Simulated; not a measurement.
Molecular dynamics of Mg₈CuO₈

Input:

```yaml
crystal:
  lattice:
    - [0.0, 3.748, 3.748]
    - [3.748, 0.0, 3.748]
    - [3.748, 3.748, 0.0]
  atoms:
    - { symbol: Mg, position: [0.056075, -0.01794467, -0.01894212] }
    - { symbol: O, position: [0.22017857, 0.26069497, 0.25969001] }
    - { symbol: Mg, position: [0.00064189, -0.00157747, 0.50059041] }
    - { symbol: O, position: [0.24174249, 0.27510268, 0.74169415] }
    - { symbol: Mg, position: [0.00063502, 0.50162004, -0.00259416] }
    - { symbol: O, position: [0.24174084, 0.74271716, 0.27410575] }
    - { symbol: Mg, position: [0.00062846, 0.50163118, 0.50057792] }
    - { symbol: O, position: [0.2417352, 0.74271862, 0.74168258] }
    - { symbol: Mg, position: [0.48110033, -0.01793742, -0.01895311] }
    - { symbol: O, position: [0.75973551, 0.26068498, 0.25968165] }
    - { symbol: Mg, position: [0.48110891, -0.01794345, 0.55602496] }
    - { symbol: O, position: [0.75974274, 0.26069329, 0.72012872] }
    - { symbol: Mg, position: [0.48104093, 0.55722139, -0.01901016] }
    - { symbol: O, position: [0.75966962, 0.72132826, 0.25961949] }
    - { symbol: Mg, position: [0.49745677, 0.50161772, 0.50058547] }
    - { symbol: O, position: [0.7741565, 0.74271606, 0.74168957] }
    - { symbol: Cu, position: [0.62476913, 0.12602834, 0.12471637] }
magnetization:
  spin_polarized: true
basis:
  ecutwfc: 420.0
kpoints:
  mp_grid: { grid: [2, 2, 2] }
hamiltonian:
  xc: pbe
  pseudopotentials: { kind: paw, paw: { folder: soft_1 } }
scf:
  occupations: { method: fermi_dirac, width: 0.02 }
  lower_state_search: "off"
md:
  timestep: 1
  n_steps: 160
  ensemble: nve
  temperature: 2400.0
  initial_velocities: maxwell_boltzmann
  seed: 738858
```

Run as:

```bash
$ dft run input.yaml --threads 1 --pin off --max-ram 3072MiB --backend cpu --events-out ev --progress --plain --runs-dir out
```

It starts from a relaxed structure.

Output, in part (warnings, step lines):

```
md step     0: t =     0.00 fs  T =  2400.0 K  F+E_penalty+E_count = -26538.44149895 eV  E_kin = 4.963584 eV  conserved = -26533.47791499 eV  (16 SCF iters)
md step     1: t =     1.00 fs  T =  2362.5 K  F+E_penalty+E_count = -26538.36362215 eV  E_kin = 4.886039 eV  conserved = -26533.47758359 eV  (9 SCF iters)
md step     2: t =     2.00 fs  T =  2247.5 K  F+E_penalty+E_count = -26538.12466825 eV  E_kin = 4.648253 eV  conserved = -26533.47641545 eV  (7 SCF iters)
md step     3: t =     3.00 fs  T =  2064.6 K  F+E_penalty+E_count = -26537.74421891 eV  E_kin = 4.269864 eV  conserved = -26533.47435508 eV  (7 SCF iters)
md step     4: t =     4.00 fs  T =  1829.8 K  F+E_penalty+E_count = -26537.25582138 eV  E_kin = 3.784294 eV  conserved = -26533.47152708 eV  (7 SCF iters)
md step     5: t =     5.00 fs  T =  1565.1 K  F+E_penalty+E_count = -26536.70500493 eV  E_kin = 3.236834 eV  conserved = -26533.46817100 eV  (7 SCF iters)
md step     6: t =     6.00 fs  T =  1296.1 K  F+E_penalty+E_count = -26536.14525945 eV  E_kin = 2.680573 eV  conserved = -26533.46468620 eV  (7 SCF iters)
md step     7: t =     7.00 fs  T =  1049.2 K  F+E_penalty+E_count = -26535.63162643 eV  E_kin = 2.170014 eV  conserved = -26533.46161215 eV  (7 SCF iters)
[... lines left out ...]
Error: SIGTERM received: cancelled by the caller after 37 completed SCF iterations
```

The steps, from the saved trajectory:

| time (fs) | T (K) | potential energy less start (eV) | conserved less start (meV/atom) |
| --- | --- | --- | --- |
| 0 | 2400 | 0.000 | 0.00 |
| 5 | 1565 | 1.736 | 0.57 |
| 10 | 633 | 3.674 | 1.09 |
| 15 | 894 | 3.123 | 0.52 |
| 20 | 1085 | 2.730 | 0.57 |
| 25 | 1097 | 2.706 | 0.66 |
| 30 | 1158 | 2.577 | 0.52 |
| 35 | 1075 | 2.753 | 0.72 |
| 40 | 1239 | 2.412 | 0.62 |
| 45 | 1439 | 1.996 | 0.54 |
| 50 | 1439 | 1.999 | 0.63 |
| 55 | 1385 | 2.109 | 0.56 |
| 60 | 1137 | 2.623 | 0.58 |
| 65 | 798 | 3.326 | 0.73 |
| 70 | 803 | 3.316 | 0.78 |
| 75 | 1241 | 2.407 | 0.54 |
| 80 | 1463 | 1.947 | 0.51 |
| 85 | 1314 | 2.257 | 0.65 |
| 90 | 1162 | 2.573 | 0.69 |
| 95 | 1176 | 2.543 | 0.69 |
| 100 | 1296 | 2.293 | 0.59 |
| 105 | 1242 | 2.406 | 0.59 |
| 110 | 1014 | 2.878 | 0.69 |
| 115 | 958 | 2.995 | 0.74 |
| 120 | 1112 | 2.672 | 0.49 |
| 125 | 987 | 2.935 | 0.76 |
| 130 | 1140 | 2.618 | 0.70 |
| 135 | 1455 | 1.964 | 0.49 |
| 140 | 1371 | 2.139 | 0.61 |
| 145 | 1178 | 2.539 | 0.74 |
| 150 | 1284 | 2.320 | 0.66 |
| 155 | 1463 | 1.944 | 0.42 |

The calculation hadn't finished when its time ran out. The conserved energy stayed within 1.2 meV per atom of its start (net change 0.42 meV per atom), so the integration is sound. Over the second half the temperature averaged 0.51 of the 2400 K drawn at the start: a run that starts near a minimum puts about half its kinetic energy into the potential. The run was cut off by its time limit. A run of 0.15 ps of so small a system gives no equilibrium averages. Limits of this set-up: coarse k mesh, a small cell, in which the defect meets its images.

Mean squared displacements from the first frame to the last, about the centre of mass: Mg 0.02 Å², O 0.01 Å², Cu 0.01 Å².

Last frame:

```xyz
17
Lattice="0.0000 3.7480 3.7480 3.7480 0.0000 3.7480 3.7480 3.7480 0.0000" Properties=species:S:1:pos:R:3
Mg -0.087 0.200 0.043
O 1.943 1.760 1.817
Mg 1.795 1.881 -0.047
O 3.783 3.639 1.892
Mg 1.870 -0.004 1.862
O 3.842 1.904 3.779
Mg 3.711 2.002 1.921
O 5.640 3.750 3.728
Mg -0.197 1.632 1.766
O 2.025 3.843 3.705
Mg 2.005 3.761 1.663
O 3.513 5.656 3.809
Mg 2.092 1.894 3.957
O 3.644 3.848 5.615
Mg 3.816 3.783 3.787
O 5.565 5.668 5.680
Cu 0.954 2.720 2.832
```

Time of the run: 31 min on 1 thread of Arm Neoverse V1, with other jobs on the host, peak memory 0.78 GiB.
